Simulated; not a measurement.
# GaH₂ (doublet): from Hartree-Fock to the top rungs at distance Ga1–H2 = 3.504 Å, aug-cc-pVDZ, part 2 of 2

Gaussian basis; aug-cc-pVDZ, core rule «outside noble gas», up to 14 orbitals frozen.

## Step 9: CASSCF and MRCISD+Q, 3 electrons in 3 orbitals

Input file in.yaml:

```yaml
crystal:
  periodic: [false, false, false]
  atoms:
    - {symbol: Ga, position_ang: [0.000000, -0.035557, 0.023302]}
    - {symbol: H, position_ang: [0.000000, 1.704114, -3.018335]}
    - {symbol: H, position_ang: [0.000000, 0.755517, 1.406414]}
basis:
  gaussian: {orbitals: aug-cc-pVDZ}
magnetization: {spin_polarized: false, initial_magnetization: 1}
correlation: {method: fic_mrcisd_q, electrons: outside_noble_gas, active_space: {window: {electrons: 3, orbitals: 3}}}
```

Command:

```
dft run in.yaml --threads 1 --pin off --events-out ev --progress --plain --max-ram 2393MiB
```

Output (excerpt; [...] marks lines left out):

```text
Functional definition: HF
  name "HF"
  cite "Fock, Z. Phys. 61, 126 (1930) doi:10.1007/BF01340294"
  parent pbe
[...]
576 factors; integrals over basis functions are off by at most 5.3e-4 eV
[...]
mean field -52361.90488379 eV, -1924.2645123053 hartree, gradient 1.8e-6 eV, S^2 0.750000; 4 other end points of the search recorded, 0 dependent functions left out
reference -52361.90488379 eV, -1924.2645123053 hartree; 17, 16 occupied and 37, 38 virtual orbitals, 576 factors
state -52362.32296929 eV, -1924.2798766642 hartree
contracted CI cycle   1: correlation 0.00000000 eV, 0.0000000000 hartree, residual 8.05e0 eV
contracted CI cycle   2: correlation -1.44039006 eV, -0.0529333584 hartree, residual 1.72e0 eV
contracted CI cycle   3: correlation -1.52744842 eV, -0.0561326941 hartree, residual 6.22e-1 eV
contracted CI cycle   4: correlation -1.54123711 eV, -0.0566394189 hartree, residual 2.73e-1 eV
[...]
contracted CI cycle   6: correlation -1.61288964 eV, -0.0592726011 hartree, residual 7.33e-2 eV
contracted CI cycle   7: correlation -1.61304983 eV, -0.0592784880 hartree, residual 3.25e-2 eV
contracted CI cycle   8: correlation -1.61307714 eV, -0.0592794916 hartree, residual 1.26e-2 eV
contracted CI cycle   9: correlation -1.61308178 eV, -0.0592796621 hartree, residual 5.13e-3 eV
contracted CI cycle  10: correlation -1.61308255 eV, -0.0592796904 hartree, residual 2.00e-3 eV
contracted CI cycle  11: correlation -1.61308269 eV, -0.0592796956 hartree, residual 1.08e-3 eV
contracted CI cycle  12: correlation -1.61308274 eV, -0.0592796973 hartree, residual 6.35e-4 eV
state -52362.27424668 eV, -1924.2780861411 hartree; corrected -52363.99810110 eV, -1924.3414366226 hartree
state -52362.27424668 eV, -1924.2780861411 hartree; corrected -52363.99810110 eV, -1924.3414366226 hartree
WARN: the results are in doubt because another end's mean lies 0.049 eV lower, and its corrected mean 0.047 eV higher
Total energy: -52363.99810110 eV, -1924.3414366226 hartree
In doubt: another end's mean lies 0.049 eV lower, and its corrected mean 0.047 eV higher
```

Run time: 3.5 s. Hardware: 1 thread of AMD EPYC 9R45, shared host.

From the report: 9 determinants; active occupations 1.98, 1.00, 0.02. The program marks this result as in doubt; its last lines say why.

## Step 10: CASSCF and NEVPT2, 3 electrons in 3 orbitals

Changes to in.yaml since step 9:

```diff
@@ -9,2 +9,2 @@
 magnetization: {spin_polarized: false, initial_magnetization: 1}
-correlation: {method: fic_mrcisd_q, electrons: outside_noble_gas, active_space: {window: {electrons: 3, orbitals: 3}}}
+correlation: {method: sc_nevpt2, electrons: outside_noble_gas, active_space: {window: {electrons: 3, orbitals: 3}}}
```

The command is unchanged.

Output (excerpt; [...] marks lines left out):

```text
Functional definition: HF
  name "HF"
  cite "Fock, Z. Phys. 61, 126 (1930) doi:10.1007/BF01340294"
  parent pbe
[...]
576 factors; integrals over basis functions are off by at most 5.3e-4 eV
[...]
mean field -52361.90488379 eV, -1924.2645123053 hartree, gradient 1.8e-6 eV, S^2 0.750000; 4 other end points of the search recorded, 0 dependent functions left out
reference -52361.90488379 eV, -1924.2645123053 hartree; 17, 16 occupied and 37, 38 virtual orbitals, 576 factors
state -52362.32296929 eV, -1924.2798766642 hartree
state -52362.32296929 eV, -1924.2798766642 hartree; corrected -52363.37914230 eV, -1924.3186903062 hartree
state -52362.27424668 eV, -1924.2780861411 hartree
state -52362.27424668 eV, -1924.2780861411 hartree; corrected -52363.35018535 eV, -1924.3176261580 hartree
state -52362.32296929 eV, -1924.2798766642 hartree; corrected -52363.37914230 eV, -1924.3186903062 hartree
[...]
Total energy: -52363.37914230 eV, -1924.3186903062 hartree
```

Run time: 3.1 s. Hardware: 1 thread of AMD EPYC 9R45, shared host.

From the report: 4 determinants; active occupations 1.93, 1.00, 0.07.

## Step 11: CASSCF and MRCISD+Q, 5 electrons in 6 orbitals

Changes to in.yaml since step 10:

```diff
@@ -9,2 +9,2 @@
 magnetization: {spin_polarized: false, initial_magnetization: 1}
-correlation: {method: sc_nevpt2, electrons: outside_noble_gas, active_space: {window: {electrons: 3, orbitals: 3}}}
+correlation: {method: fic_mrcisd_q, electrons: outside_noble_gas, active_space: {window: {electrons: 5, orbitals: 6}, shells: [{species: Ga, l: s, shell: 4}, {species: Ga, l: p, shell: 4}, {species: H, l: s, shell: 1}]}}
```

Launched as before.

Output (excerpt; [...] marks lines left out):

```text
Functional definition: HF
  name "HF"
  cite "Fock, Z. Phys. 61, 126 (1930) doi:10.1007/BF01340294"
  parent pbe
[...]
955 factors; integrals over basis functions are off by at most 2.6e-7 eV
[...]
mean field -52361.90492413 eV, -1924.2645137877 hartree, gradient 1.8e-6 eV, S^2 0.750000; 4 other end points of the search recorded, 0 dependent functions left out
reference -52361.90492413 eV, -1924.2645137877 hartree; 17, 16 occupied and 37, 38 virtual orbitals, 955 factors
state -52363.03599846 eV, -1924.3060800030 hartree
contracted CI cycle   1: correlation 0.00000000 eV, 0.0000000000 hartree, residual 6.39e0 eV
contracted CI cycle   2: correlation -0.82900595 eV, -0.0304654067 hartree, residual 1.50e0 eV
contracted CI cycle   3: correlation -0.87663999 eV, -0.0322159255 hartree, residual 4.45e-1 eV
contracted CI cycle   4: correlation -0.88039255 eV, -0.0323538293 hartree, residual 1.29e-1 eV
contracted CI cycle   5: correlation -0.88074305 eV, -0.0323667101 hartree, residual 3.97e-2 eV
contracted CI cycle   6: correlation -0.88077697 eV, -0.0323679566 hartree, residual 1.29e-2 eV
contracted CI cycle   7: correlation -0.88078041 eV, -0.0323680830 hartree, residual 4.20e-3 eV
contracted CI cycle   8: correlation -0.88078077 eV, -0.0323680963 hartree, residual 1.30e-3 eV
contracted CI cycle   9: correlation -0.88078081 eV, -0.0323680976 hartree, residual 3.74e-4 eV
state -52363.03599846 eV, -1924.3060800030 hartree; corrected -52363.93912498 eV, -1924.3392692902 hartree
Total energy: -52363.93912498 eV, -1924.3392692902 hartree
Checks for a lower state left out: starts, orbital_swaps
```

Run time: 1.9 s. Hardware: 1 thread of AMD EPYC 9R45, shared host.

From the report: 150 determinants; active occupations 1.98, 1.89, 1.00, 0.05, 0.05, 0.02.

## Step 12: CASSCF and NEVPT2, 5 electrons in 6 orbitals

Input file in.yaml:

```yaml
crystal:
  periodic: [false, false, false]
  atoms:
    - {symbol: Ga, position_ang: [0.000000, -0.035557, 0.023302]}
    - {symbol: H, position_ang: [0.000000, 1.704114, -3.018335]}
    - {symbol: H, position_ang: [0.000000, 0.755517, 1.406414]}
basis:
  gaussian: {orbitals: aug-cc-pVDZ}
magnetization: {spin_polarized: false, initial_magnetization: 1}
correlation: {method: sc_nevpt2, electrons: outside_noble_gas, active_space: {window: {electrons: 5, orbitals: 6}, shells: [{species: Ga, l: s, shell: 4}, {species: Ga, l: p, shell: 4}, {species: H, l: s, shell: 1}]}}
```

Same command.

Output:

```text
Functional definition: HF
  name "HF"
  cite "Fock, Z. Phys. 61, 126 (1930) doi:10.1007/BF01340294"
  parent pbe
  exchange = exact_x
  correlation = 0
955 factors; integrals over basis functions are off by at most 2.6e-7 eV
mean field evaluation 1: about -52358.9485 eV, gradient 8.3e0 eV
mean field evaluation 2: about -52358.9489 eV, gradient 8.3e0 eV
mean field evaluation 4: about -52361.2833 eV, gradient 4.7e0 eV
mean field evaluation 8: about -52361.9036 eV, gradient 3.0e-1 eV
mean field evaluation 16: about -52355.0054 eV, gradient 3.4e0 eV
mean field evaluation 32: about -52359.1853 eV, gradient 1.0e1 eV
mean field -52361.90492413 eV, -1924.2645137877 hartree, gradient 1.8e-6 eV, S^2 0.750000; 4 other end points of the search recorded, 0 dependent functions left out
reference -52361.90492413 eV, -1924.2645137877 hartree; 17, 16 occupied and 37, 38 virtual orbitals, 955 factors
state -52363.03599846 eV, -1924.3060800030 hartree
state -52363.03599846 eV, -1924.3060800030 hartree; corrected -52363.60584565 eV, -1924.3270215009 hartree
Total energy: -52363.60584565 eV, -1924.3270215009 hartree
Checks for a lower state left out: starts, orbital_swaps
```

Run time: 1.8 s. Hardware: 1 thread of AMD EPYC 9R45, shared host.

From the report: 150 determinants; active occupations 1.98, 1.89, 1.00, 0.05, 0.05, 0.02.

## Step 13: Full CI

Input file in.yaml:

```yaml
crystal:
  periodic: [false, false, false]
  atoms:
    - {symbol: Ga, position_ang: [0.000000, -0.035557, 0.023302]}
    - {symbol: H, position_ang: [0.000000, 1.704114, -3.018335]}
    - {symbol: H, position_ang: [0.000000, 0.755517, 1.406414]}
basis:
  gaussian: {orbitals: aug-cc-pVDZ}
magnetization: {spin_polarized: false, initial_magnetization: 1}
correlation: {method: fci, electrons: outside_noble_gas}
```

Launched as before.

Output (excerpt; [...] marks lines left out):

```text
Functional definition: HF
  name "HF"
  cite "Fock, Z. Phys. 61, 126 (1930) doi:10.1007/BF01340294"
  parent pbe
[...]
955 factors; integrals over basis functions are off by at most 2.6e-7 eV
[...]
mean field -52361.90492413 eV, -1924.2645137877 hartree, gradient 1.8e-6 eV, S^2 0.750000; 4 other end points of the search recorded, 0 dependent functions left out
[...]
14 core orbitals not correlated: weight in the atoms' cores, before any rotation towards them, 0.999 or more for the frozen orbitals, at most 0.001 for the correlated occupied ones
reference -52361.90492413 eV, -1924.2645137877 hartree; 3, 2 occupied and 37, 38 virtual orbitals, 955 factors
state -52363.94333930 eV, -1924.3394241637 hartree
Total energy: -52363.94333930 eV, -1924.3394241637 hartree
```

It took 31 s on 1 thread of AMD EPYC 9R45, shared host; peak memory 0.54 GiB.

From the report: 3,897,078 determinants, symmetry A'.

## Step 14: Natural occupations

Natural occupations of the FCI state about the gap (report; correlated orbitals 1 to 10): 1.952, 1.886, 0.999, 0.047, 0.046, 0.028, 0.009, 0.008, 0.008, 0.005. The count of effectively unpaired electrons, Σ n²(2 − n)², is 1.08; a single determinant of this spin has 1.

## Step 15: All levels against the top one

The yardstick is full CI for this spin, exact in this basis with these frozen cores. Rows without a time come out of other runs: HF, MP2 and CCSD of CCSD(T), CCSDT of CCSDT(Q), CASSCF and MRCISD of the multireference runs.

Differences are taken before rounding.

| method | energy from the lowest RHF (meV) | from FCI (meV) | time |
| --- | --- | --- | --- |
| RHF | 0.0 | +2038.5 |  |
| UHF | -18.2 | +2020.2 |  |
| RMP2 | -1434.4 | +604.1 |  |
| UMP2 | -1393.8 | +644.6 |  |
| CISD | -1944.8 | +93.7 | 0.9 s |
| RCCSD | -1999.6 | +38.9 |  |
| UCCSD | -1998.5 | +39.9 |  |
| RCCSD(T) | -2027.7 | +10.8 | 2 s |
| UCCSD(T) | -2026.8 | +11.6 | 3.5 s |
| BCCD(T) | -2027.6 | +10.8 | 2.4 s |
| RCCSDT | -2037.2 | +1.2 |  |
| UCCSDT | -2036.4 | +2.1 |  |
| RCCSDT(Q) | -2038.2 | +0.3 | 7.5 s |
| UCCSDT(Q) | -2037.3 | +1.2 | 9.5 s |
| CASSCF pair | -418.1 | +1620.4 |  |
| NEVPT2 pair | -1474.3 | +564.2 | 3.1 s |
| CASSCF valence | -1131.1 | +907.3 |  |
| NEVPT2 valence | -1701.0 | +337.5 | 1.8 s |
| MRCISD valence | -2011.9 | +26.6 |  |
| MRCISD+Q valence | -2034.2 | +4.2 | 1.9 s |
| FCI | -2038.5 | 0 | 31 s |

Among the levels timed on like hardware and quicker than the yardstick, those that no quicker one beats, quickest first: CISD (0.9 s, +93.7 meV); MRCISD+Q valence (1.9 s, +4.2 meV); RCCSDT(Q) (7.5 s, +0.3 meV).

Not comparable, so not listed: CASSCF and MRCISD+Q, 3 electrons in 3 orbitals (they don't share determinant, frozen orbitals or solution with the rows shown, or repeat one).

## Step 16: Outcome

The summary covers parts 1 to 2.

| quantity | value |
| --- | --- |
| FCI below the RHF energy | -2.0385 eV |
| RMP2 from FCI | +604.1 meV |
| UMP2 from FCI | +644.6 meV |
| RCCSD from FCI | +38.9 meV |
| RCCSD(T) from FCI | +10.8 meV |
| UCCSD(T) from FCI | +11.6 meV |
| RCCSDT(Q) from FCI | +0.3 meV |
| UCCSDT(Q) from FCI | +1.2 meV |
| NEVPT2 pair from FCI | +564.2 meV |
| NEVPT2 valence from FCI | +337.5 meV |
| MRCISD+Q valence from FCI | +4.2 meV |
| levels within 1 kcal/mol (43 meV) | RCCSD, UCCSD, RCCSD(T), UCCSD(T), BCCD(T), RCCSDT, UCCSDT, RCCSDT(Q), UCCSDT(Q), MRCISD valence, MRCISD+Q valence |
| T1 diagnostic | 0.017 |
| effectively unpaired electrons | 1.08 |

What this shows: RCCSD(T) lands +10.8 meV from the yardstick (0.5 % of the correlation energy). One determinant dominates. Of the multireference levels listed MRCISD+Q valence comes nearest in total energy (+4.2 meV), which doesn't show that its space is the better one. These misses are within one basis, not against nature; the frozen cores of restricted and unrestricted runs differ, which can shift their rows.

RCCSDT(Q) reaches 0.3 meV from the reference in 7.5 s, where FCI took 31 s; the quickest level in the cost chart, CISD, takes 0.9 s and misses by 93.7 meV.
